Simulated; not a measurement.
# C₂H₃InNO radical: one molecule under many settings, part 2 of 2

Gaussian basis; the settings change from run to run.

## Step 7: wB97X/def2-SVPD

Options: charge -1, multiplicity 1, high accuracy, the search for lower states set to light.

in.yaml

```yaml
crystal:
  periodic: [false, false, false]
  atoms:
    - {symbol: C, position_ang: [0.036216, 1.892857, -0.022797]}
    - {symbol: In, position_ang: [-0.021094, -0.013589, -1.127763]}
    - {symbol: N, position_ang: [-0.023416, -1.602970, 0.220624]}
    - {symbol: C, position_ang: [-0.051376, -2.804974, 0.203753]}
    - {symbol: O, position_ang: [-0.077801, -3.976520, 0.237674]}
    - {symbol: H, position_ang: [0.001949, 2.736264, -0.707212]}
    - {symbol: H, position_ang: [-0.826976, 1.884297, 0.643326]}
    - {symbol: H, position_ang: [0.962487, 1.884644, 0.552386]}
basis:
  gaussian: {orbitals: def2-SVPD}
total_charge: -1
hamiltonian: {xc: {name: wB97X}}
accuracy: high
scf: {lower_state_search: light}
output: {forces: true}
```

Command:

```
$ dft run in.yaml --threads 4 --pin off --events-out ev --progress --plain --max-ram 10444MiB
```

Standard output, cut to the lines that bear on the results:

```text
Functional definition: wB97X
  name "wB97X"
  cite "Chai & Head-Gordon, J. Chem. Phys. 128, 084106 (2008) doi:10.1063/1.2834918"
  cite "Becke, J. Chem. Phys. 107, 8554 (1997) doi:10.1063/1.475007"
[...]
  # The coefficients of nought are those of the uniform gas.
[...]
      + exact_x_lr(omega)
[...]
      + integral(e_c_pw_opposite_spin*poly(b97_u_opposite, 1, cos1, cos2, cos3, cos4))
2947 factors; integrals over basis functions are off by at most 3.1e-9 eV
633 factors; integrals over basis functions are off by at most 2.0e-9 eV
[...]
mean field -10830.90577360 eV, -398.0284457281 hartree, gradient 9.6e-8 eV, S^2 0.000000; 0 other end points of the search recorded, 0 dependent functions left out
[...]
reference -10830.90576932 eV, -398.0284455708 hartree; 26, 26 occupied and 113, 113 virtual orbitals, 2947 factors
Total energy: -10830.90576932 eV, -398.0284455708 hartree
Atom 0 at     0.036216     1.892857    -0.022797 Å, force    -0.008723    -0.541713     0.395861 eV/Å
Atom 1 at    -0.021094    -0.013589    -1.127763 Å, force    -0.038496     0.749133    -2.627814 eV/Å
Atom 2 at    -0.023416    -1.602970     0.220624 Å, force    -0.005786    -1.694564     1.383719 eV/Å
Atom 3 at    -0.051376    -2.804974     0.203753 Å, force     0.065127     2.597005     0.313065 eV/Å
Atom 4 at    -0.077801    -3.976520     0.237674 Å, force    -0.047964    -2.052529    -0.081927 eV/Å
Atom 5 at     0.001949     2.736264    -0.707212 Å, force    -0.010571     0.326664    -0.240226 eV/Å
Atom 6 at    -0.826976     1.884297     0.643326 Å, force    -0.265227     0.315224     0.446585 eV/Å
Atom 7 at     0.962487     1.884644     0.552386 Å, force     0.311640     0.300780     0.410736 eV/Å
Dipole moment:     0.013068     0.426717     0.223829 e Å
```

Run time: 22 s. Hardware: 4 threads of Arm Neoverse V1, shared host; peak memory 1 GiB.

Largest force 2.733 eV/Å.

## Step 8: B2GP-PLYP/def2-TZVP

Set apart from the defaults: coordinates scaled by 1.12, relativity set to scalar.

in.yaml

```yaml
crystal:
  periodic: [false, false, false]
  atoms:
    - {symbol: C, position_ang: [0.040562, 2.120000, -0.025533]}
    - {symbol: In, position_ang: [-0.023626, -0.015219, -1.263094]}
    - {symbol: N, position_ang: [-0.026226, -1.795327, 0.247098]}
    - {symbol: C, position_ang: [-0.057541, -3.141570, 0.228203]}
    - {symbol: O, position_ang: [-0.087137, -4.453703, 0.266195]}
    - {symbol: H, position_ang: [0.002183, 3.064616, -0.792078]}
    - {symbol: H, position_ang: [-0.926213, 2.110412, 0.720525]}
    - {symbol: H, position_ang: [1.077986, 2.110802, 0.618672]}
basis:
  gaussian: {orbitals: def2-TZVP}
magnetization: {spin_polarized: true, initial_magnetization: 1}
hamiltonian: {xc: {name: B2GP-PLYP}, pseudopotentials: {relativity: scalar}}
output: {forces: true}
```

The command is unchanged.

Standard output, cut to the lines that bear on the results:

```text
Functional definition: B2GP-PLYP
  name "B2GP-PLYP"
  cite "Karton, Tarnopolsky, Lamère, Schatz & Martin, J. Phys. Chem. A 112, 12868 (2008) doi:10.1021/jp801805p"
  cite "Becke, Phys. Rev. A 38, 3098 (1988) doi:10.1103/PhysRevA.38.3098"
  cite "Lee, Yang & Parr, Phys. Rev. B 37, 785 (1988) doi:10.1103/PhysRevB.37.785"
[...]
1445 factors; integrals over basis functions are off by at most 1.1e-3 eV
[...]
mean field -10811.79875116 eV, -397.3262756048 hartree, gradient 9.8e-6 eV, S^2 0.791637; 0 other end points of the search recorded, 0 dependent functions left out
8 core orbitals not correlated: weight in the atoms' cores, before any rotation towards them, 1.000 or more for the frozen orbitals, at most 0.000 for the correlated occupied ones
reference -10811.79888726 eV, -397.3262806064 hartree; 18, 17 occupied and 166, 167 virtual orbitals, 1445 factors
second order -33.15756560 eV of doubles, -0.00000000 eV of singles
[...]
Total energy: -10823.73561088 eV, -397.7649471083 hartree
Relativity: scalar
Atom 0 at     0.040562     2.120000    -0.025533 Å, force     0.070638     1.829012     1.407966 eV/Å
Atom 1 at    -0.023626    -0.015219    -1.263094 Å, force     0.017487    -0.416838     1.333990 eV/Å
Atom 2 at    -0.026226    -1.795327     0.247098 Å, force    -0.182226    -7.162150    -0.702527 eV/Å
Atom 3 at    -0.057541    -3.141570     0.228203 Å, force     0.004606     0.414755    -0.031745 eV/Å
Atom 4 at    -0.087137    -4.453703     0.266195 Å, force     0.185296     8.090847    -0.152789 eV/Å
Atom 5 at     0.002183     3.064616    -0.792078 Å, force     0.096824    -2.620526     1.941847 eV/Å
Atom 6 at    -0.926213     2.110412     0.720525 Å, force     2.534944    -0.067073    -2.032345 eV/Å
Atom 7 at     1.077986     2.110802     0.618672 Å, force    -2.727569    -0.068027    -1.764398 eV/Å
Dipole moment:     0.015760     1.367999    -0.582952 e Å
```

Run time: 23 s. Hardware: 4 threads of Arm Neoverse V1, shared host; peak memory 1.1 GiB.

Largest force 8.094 eV/Å, dipole 7.14 D, ⟨S²⟩ 0.792.

## Step 9: PBE0-DH/STO-3G

This run has coordinates scaled by 1.05, a point charge of 2.00 e beside it.

in.yaml

```yaml
crystal:
  periodic: [false, false, false]
  atoms:
    - {symbol: C, position_ang: [0.038027, 1.987500, -0.023937]}
    - {symbol: In, position_ang: [-0.022149, -0.014268, -1.184151]}
    - {symbol: N, position_ang: [-0.024587, -1.683119, 0.231655]}
    - {symbol: C, position_ang: [-0.053944, -2.945222, 0.213941]}
    - {symbol: O, position_ang: [-0.081691, -4.175346, 0.249558]}
    - {symbol: H, position_ang: [0.002047, 2.873078, -0.742573]}
    - {symbol: H, position_ang: [-0.868324, 1.978511, 0.675492]}
    - {symbol: H, position_ang: [1.010611, 1.978877, 0.580005]}
basis:
  gaussian: {orbitals: STO-3G, point_charges: [{charge: 2.00, position_ang: [5.498, -0.780, -0.117]}]}
magnetization: {spin_polarized: true, initial_magnetization: 1}
hamiltonian: {xc: {name: PBE0-DH}}
```

The command is unchanged.

Standard output, cut to the lines that bear on the results:

```text
Functional definition: PBE0-DH
  name "PBE0-DH"
  cite "Brémond & Adamo, J. Chem. Phys. 135, 024106 (2011) doi:10.1063/1.3604569"
  cite "Perdew, Burke & Ernzerhof, Phys. Rev. Lett. 77, 3865 (1996) doi:10.1103/PhysRevLett.77.3865"
[...]
685 factors; integrals over basis functions are off by at most 8.3e-5 eV
[...]
mean field -160261.34965607 eV, -5889.4959708163 hartree, gradient 4.1e-6 eV, S^2 0.758965; 0 other end points of the search recorded, 0 dependent functions left out
22 core orbitals not correlated: weight in the atoms' cores, before any rotation towards them, 1.000 or more for the frozen orbitals, at most 0.000 for the correlated occupied ones
reference -160261.34966770 eV, -5889.4959712435 hartree; 18, 17 occupied and 10, 11 virtual orbitals, 685 factors
second order -11.61804380 eV of doubles, -0.00000000 eV of singles
Total energy: -160262.80192317 eV, -5889.5493406479 hartree
```

Run time: 1.2 s. Hardware: 4 threads of Arm Neoverse V1, shared host.

⟨S²⟩ 0.759.

## Step 10: B3LYP5/def2-TZVPD

This run has a point charge of 0.50 e beside it, high accuracy, the search for lower states set to light.

in.yaml

```yaml
crystal:
  periodic: [false, false, false]
  atoms:
    - {symbol: C, position_ang: [0.036216, 1.892857, -0.022797]}
    - {symbol: In, position_ang: [-0.021094, -0.013589, -1.127763]}
    - {symbol: N, position_ang: [-0.023416, -1.602970, 0.220624]}
    - {symbol: C, position_ang: [-0.051376, -2.804974, 0.203753]}
    - {symbol: O, position_ang: [-0.077801, -3.976520, 0.237674]}
    - {symbol: H, position_ang: [0.001949, 2.736264, -0.707212]}
    - {symbol: H, position_ang: [-0.826976, 1.884297, 0.643326]}
    - {symbol: H, position_ang: [0.962487, 1.884644, 0.552386]}
basis:
  gaussian: {orbitals: def2-TZVPD, point_charges: [{charge: 0.50, position_ang: [4.315, -0.873, -0.154]}]}
magnetization: {spin_polarized: true, initial_magnetization: 1}
hamiltonian: {xc: {name: B3LYP5}}
accuracy: high
scf: {lower_state_search: light}
```

The command is unchanged.

Standard output, cut to the lines that bear on the results:

```text
Functional definition: B3LYP5
  name "B3LYP5"
  cite "Stephens, Devlin, Chabalowski & Frisch, J. Phys. Chem. 98, 11623 (1994) doi:10.1021/j100096a001"
  cite "Becke, Phys. Rev. A 38, 3098 (1988) doi:10.1103/PhysRevA.38.3098"
  cite "Lee, Yang & Parr, Phys. Rev. B 37, 785 (1988) doi:10.1103/PhysRevB.37.785"
  cite "Vosko, Wilk & Nusair, Can. J. Phys. 58, 1200 (1980) doi:10.1139/p80-159"
[...]
3907 factors; integrals over basis functions are off by at most 1.3e-8 eV
[...]
mean field -10832.96795419 eV, -398.1042294670 hartree, gradient 1.5e-8 eV, S^2 0.755577; 0 other end points of the search recorded, 0 dependent functions left out
reference -10832.96799952 eV, -398.1042311329 hartree; 26, 25 occupied and 208, 209 virtual orbitals, 3907 factors
Total energy: -10832.96799952 eV, -398.1042311329 hartree
```

It took 21 s on 4 threads of Arm Neoverse V1, shared host; peak memory 1.8 GiB.

⟨S²⟩ 0.756.

## Step 11: The runs in one table

```csv
level,charge,multiplicity,geometry,functions,energy (eV),time
r2SCAN/def2-SVPD,-1,1,relaxed,139,-10828.113,8.5 s
PBEsol/def2-TZVPP,0,4,relaxed,216,-10797.742,34 s
wB97X/STO-3G,0,2,shaken,50,-160280.991,13 s
wB97M-V/def2-TZVPD,0,4,relaxed,234,-10827.685,2.4 min
BHLYP/STO-3G,1,1,relaxed,50,-160275.156,1.6 s
wB97X/def2-SVPD,-1,1,relaxed,139,-10830.906,22 s
B2GP-PLYP/def2-TZVP,0,2,scaled,192,-10823.736,23 s
PBE0-DH/STO-3G,0,2,"scaled, point charge",50,-160262.802,1.2 s
B3LYP5/def2-TZVPD,0,2,"relaxed, point charge",234,-10832.968,21 s
```

## Step 12: Results

This closing draws on all 2 parts.

```
quantity                        value
    runs                            9
quickest        PBE0-DH/STO-3G, 1.2 s
 slowest  wB97M-V/def2-TZVPD, 2.4 min
```

What this shows: The runs differ in state or geometry as well as level, so their energies can't be set against each other. wB97M-V/def2-TZVPD took 120 times as long as PBE0-DH/STO-3G. The jobs differ in tasks and options as well as level.
